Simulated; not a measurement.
# C₄H₁₆N₄Sn: one molecule under many settings, part 2 of 2

Gaussian basis; the settings change from run to run. Earlier steps stand in the parts before.

## Step 9: PBE-QIDH/def2-mTZVPP

Set apart from the defaults: atoms shaken by 0.03 Å, the search for lower states set to light.

Contents of in.yaml:

```yaml
crystal:
  periodic: [false, false, false]
  atoms:
    - {symbol: C, position_ang: [-3.109627, 0.925938, -0.693105]}
    - {symbol: N, position_ang: [-1.768844, 0.919601, -1.251349]}
    - {symbol: Sn, position_ang: [-0.156034, 0.285622, -0.167865]}
    - {symbol: N, position_ang: [1.249182, -0.106762, -1.549803]}
    - {symbol: C, position_ang: [2.640603, 0.017905, -1.197283]}
    - {symbol: N, position_ang: [0.286812, 1.430111, 1.352130]}
    - {symbol: C, position_ang: [1.395892, 1.107261, 2.260813]}
    - {symbol: N, position_ang: [-0.461608, -1.511604, 0.706922]}
    - {symbol: C, position_ang: [-0.694903, -2.730155, -0.096869]}
    - {symbol: H, position_ang: [-3.219430, -0.059127, -0.199393]}
    - {symbol: H, position_ang: [-3.253518, 1.690328, 0.041151]}
    - {symbol: H, position_ang: [-3.789920, 0.980442, -1.449072]}
    - {symbol: H, position_ang: [-1.506349, 1.855410, -1.715183]}
    - {symbol: H, position_ang: [1.132927, 0.349199, -2.373379]}
    - {symbol: H, position_ang: [3.395911, -0.421148, -1.981331]}
    - {symbol: H, position_ang: [2.941810, -0.582494, -0.256088]}
    - {symbol: H, position_ang: [3.038346, 1.051577, -0.993314]}
    - {symbol: H, position_ang: [0.273235, 2.403246, 1.171358]}
    - {symbol: H, position_ang: [1.177383, 1.543186, 3.305179]}
    - {symbol: H, position_ang: [2.393583, 1.347112, 1.980369]}
    - {symbol: H, position_ang: [1.330969, -0.013878, 2.470153]}
    - {symbol: H, position_ang: [-1.075447, -1.488744, 1.450720]}
    - {symbol: H, position_ang: [-1.711613, -2.795961, -0.463142]}
    - {symbol: H, position_ang: [0.016959, -2.709809, -0.940654]}
    - {symbol: H, position_ang: [-0.434307, -3.660199, 0.452308]}
basis:
  gaussian: {orbitals: def2-mTZVPP}
hamiltonian: {xc: {name: PBE-QIDH}}
scf: {lower_state_search: light}
output: {forces: true}
```

Run with:

```
dft run in.yaml --threads 4 --pin off --events-out ev --progress --plain --max-ram 46080MiB --backend cuda --devices 0, --max-vram 37GiB
```

The log of the run, shortened:

```text
Functional definition: PBE-QIDH
  name "PBE-QIDH"
  cite "Brémond, Sancho-García, Pérez-Jiménez & Adamo, J. Chem. Phys. 141, 031101 (2014) doi:10.1063/1.4890314"
  cite "Perdew, Burke & Ernzerhof, Phys. Rev. Lett. 77, 3865 (1996) doi:10.1103/PhysRevLett.77.3865"
[...]
2766 factors; integrals over basis functions are off by at most 1.3e-3 eV
[...]
mean field -16164.68632769 eV, -594.0412657247 hartree, gradient 1.4e-6 eV, S^2 0.000000; 0 other end points of the search recorded, 0 dependent functions left out
12 core orbitals not correlated: weight in the atoms' cores, before any rotation towards them, 1.000 or more for the frozen orbitals, at most 0.000 for the correlated occupied ones
reference -16164.68634474 eV, -594.0412663511 hartree; 33, 33 occupied and 243, 243 virtual orbitals, 2766 factors
second order -47.27394776 eV of doubles, -0.00000000 eV of singles
[...]
Atom 15 at     2.941810    -0.582494    -0.256088 Å, force    -0.949899     0.888086    -1.395139 eV/Å
Atom 16 at     3.038346     1.051577    -0.993314 Å, force    -0.639041    -0.708656    -0.245490 eV/Å
Atom 17 at     0.273235     2.403246     1.171358 Å, force    -0.150653     0.874907    -0.211792 eV/Å
Atom 18 at     1.177383     1.543186     3.305179 Å, force     0.460490    -0.330066    -1.664791 eV/Å
Atom 19 at     2.393583     1.347112     1.980369 Å, force     0.697856     0.385796    -0.564233 eV/Å
Atom 20 at     1.330969    -0.013878     2.470153 Å, force     0.355581     1.457574    -0.476487 eV/Å
Atom 21 at    -1.075447    -1.488744     1.450720 Å, force    -1.385162     0.178720     1.855204 eV/Å
Atom 22 at    -1.711613    -2.795961    -0.463142 Å, force    -0.166552    -0.160886    -0.191620 eV/Å
Atom 23 at     0.016959    -2.709809    -0.940654 Å, force    -0.575213     0.042619     0.212143 eV/Å
Atom 24 at    -0.434307    -3.660199     0.452308 Å, force    -0.320122     0.700485    -0.021820 eV/Å
Dipole moment:    -0.000777     0.427542     0.033582 e Å
```

It took 7 s on 1 × H100 (card shared with other runs) with 4 threads of AMD EPYC 7R13, shared host; peak host memory 1.9 GiB.

Largest force 3.860 eV/Å, dipole 2.06 D.

## Step 10: B2PLYP/STO-3G

This run has a point charge of 1.00 e beside it.

Contents of in.yaml:

```yaml
crystal:
  periodic: [false, false, false]
  atoms:
    - {symbol: C, position_ang: [-3.055994, 0.911896, -0.690009]}
    - {symbol: N, position_ang: [-1.723196, 0.962159, -1.262704]}
    - {symbol: Sn, position_ang: [-0.158090, 0.266833, -0.192146]}
    - {symbol: N, position_ang: [1.293097, -0.083859, -1.547607]}
    - {symbol: C, position_ang: [2.691102, -0.001019, -1.173306]}
    - {symbol: N, position_ang: [0.280059, 1.446430, 1.391149]}
    - {symbol: C, position_ang: [1.345545, 1.093192, 2.311446]}
    - {symbol: N, position_ang: [-0.500727, -1.496495, 0.695043]}
    - {symbol: C, position_ang: [-0.681893, -2.706399, -0.081735]}
    - {symbol: H, position_ang: [-3.211010, -0.059405, -0.211905]}
    - {symbol: H, position_ang: [-3.262170, 1.682339, 0.065960]}
    - {symbol: H, position_ang: [-3.814972, 1.001530, -1.474880]}
    - {symbol: H, position_ang: [-1.552239, 1.839799, -1.733089]}
    - {symbol: H, position_ang: [1.111077, 0.327344, -2.451757]}
    - {symbol: H, position_ang: [3.320974, -0.462123, -1.941619]}
    - {symbol: H, position_ang: [2.860414, -0.564346, -0.251521]}
    - {symbol: H, position_ang: [3.066694, 1.018979, -1.005213]}
    - {symbol: H, position_ang: [0.267115, 2.435944, 1.189179]}
    - {symbol: H, position_ang: [1.194056, 1.578084, 3.282732]}
    - {symbol: H, position_ang: [2.355017, 1.354471, 1.963544]}
    - {symbol: H, position_ang: [1.331308, 0.014871, 2.488235]}
    - {symbol: H, position_ang: [-1.097978, -1.455981, 1.507347]}
    - {symbol: H, position_ang: [-1.698693, -2.845183, -0.475219]}
    - {symbol: H, position_ang: [-0.001012, -2.692472, -0.936268]}
    - {symbol: H, position_ang: [-0.431484, -3.590891, 0.514743]}
basis:
  gaussian: {orbitals: STO-3G, point_charges: [{charge: 1.00, position_ang: [7.973, 0.405, -0.094]}]}
hamiltonian: {xc: {name: B2PLYP}}
output: {forces: true}
```

Run with:

```
dft run in.yaml --threads 4 --pin off --events-out ev --progress --plain --max-ram 46080MiB --backend cpu
```

The log of the run, shortened:

```text
Functional definition: B2PLYP
  name "B2PLYP"
  cite "Grimme, J. Chem. Phys. 124, 034108 (2006) doi:10.1063/1.2148954"
  cite "Becke, Phys. Rev. A 38, 3098 (1988) doi:10.1103/PhysRevA.38.3098"
  cite "Lee, Yang & Parr, Phys. Rev. B 37, 785 (1988) doi:10.1103/PhysRevB.37.785"
[...]
1172 factors; integrals over basis functions are off by at most 3.9e-5 eV
[...]
mean field -172529.74861842 eV, -6340.3513168632 hartree, gradient 3.1e-6 eV, S^2 0.000000; 0 other end points of the search recorded, 0 dependent functions left out
26 core orbitals not correlated: weight in the atoms' cores, before any rotation towards them, 1.000 or more for the frozen orbitals, at most 0.000 for the correlated occupied ones
reference -172529.74881167 eV, -6340.3513239647 hartree; 33, 33 occupied and 24, 24 virtual orbitals, 1172 factors
second order -14.50731097 eV of doubles, -0.00000000 eV of singles
[...]
Atom 15 at     2.860414    -0.564346    -0.251521 Å, force     0.064736    -0.204929     0.445247 eV/Å
Atom 16 at     3.066694     1.018979    -1.005213 Å, force     0.373120     0.545579     0.087290 eV/Å
Atom 17 at     0.267115     2.435944     1.189179 Å, force     0.203567     1.756113     0.030026 eV/Å
Atom 18 at     1.194056     1.578084     3.282732 Å, force     0.107373     0.238206     0.462851 eV/Å
Atom 19 at     2.355017     1.354471     1.963544 Å, force     0.603054     0.133153    -0.053216 eV/Å
Atom 20 at     1.331308     0.014871     2.488235 Å, force     0.018034    -0.479598     0.082810 eV/Å
Atom 21 at    -1.097978    -1.455981     1.507347 Å, force    -1.062856    -0.343912     1.272570 eV/Å
Atom 22 at    -1.698693    -2.845183    -0.475219 Å, force    -0.476107    -0.209066    -0.217385 eV/Å
Atom 23 at    -0.001012    -2.692472    -0.936268 Å, force     0.275271    -0.017661    -0.403534 eV/Å
Atom 24 at    -0.431484    -3.590891     0.514743 Å, force    -0.008999    -0.508238     0.192339 eV/Å
Dipole moment:    -0.146991     0.428663    -0.060164 e Å
```

It took 5.5 s on 4 threads of AMD EPYC 7R13, shared host.

Largest force 3.179 eV/Å, dipole 2.20 D.

## Step 11: The runs in one table

| level | charge | multiplicity | geometry | functions | energy (eV) | time |
| --- | --- | --- | --- | --- | --- | --- |
| wB97M-V/def2-TZVPD | 0 | 1 | relaxed | 496 | -16198.132 | 38 s |
| CAM-B3LYP/def2-mTZVP | 0 | 1 | relaxed | 236 | -16197.814 | 4.6 s |
| RPBE/def2-mTZVPP | 0 | 1 | relaxed | 288 | -16205.283 | 1.8 s |
| B97/def2-mTZVP | 0 | 1 | shaken | 236 | -16179.547 | 10 s |
| SVWN5/def2-SVPD | 0 | 1 | relaxed | 320 | -16094.177 | 2.6 s |
| r2SCAN/x2c-TZVPPall | 0 | 1 | relaxed | 532 | -178447.666 | 4.2 s |
| r2SCAN50/x2c-TZVPPall | 0 | 1 | relaxed | 532 | -178444.300 | 4.2 s |
| PBE-QIDH/def2-mTZVPP | 0 | 1 | shaken | 288 | -16180.444 | 7 s |
| B2PLYP/STO-3G | 0 | 1 | relaxed, point charge | 83 | -172533.666 | 5.5 s |

## Step 12: Outcome

What follows sums up all 2 parts.

| quantity | value |
| --- | --- |
| runs | 9 |
| quickest | RPBE/def2-mTZVPP, 1.8 s |
| slowest | wB97M-V/def2-TZVPD, 38 s |
| spread of total energies, same state and geometry | 162353.5 eV |
| dipole, same state and geometry | 1.59 to 1.77 D |

In words: wB97M-V/def2-TZVPD took 21 times as long as RPBE/def2-mTZVPP. The jobs differ in tasks and options as well as level. Total energies at one charge and spin differ by 162353 eV between levels, so only differences within one level mean anything. Some of these runs are scalar-relativistic and others not, which shifts the totals of all-electron atoms past neon by eV; core potentials, where a basis has them, take the core out of the total altogether. At the PBE0-D4/def2-TZVP geometry and in the same state, runs without warnings or point charges leave forces up to 0.34 eV/Å (wB97M-V/def2-TZVPD), against 3.9 eV/Å where the atoms were moved.
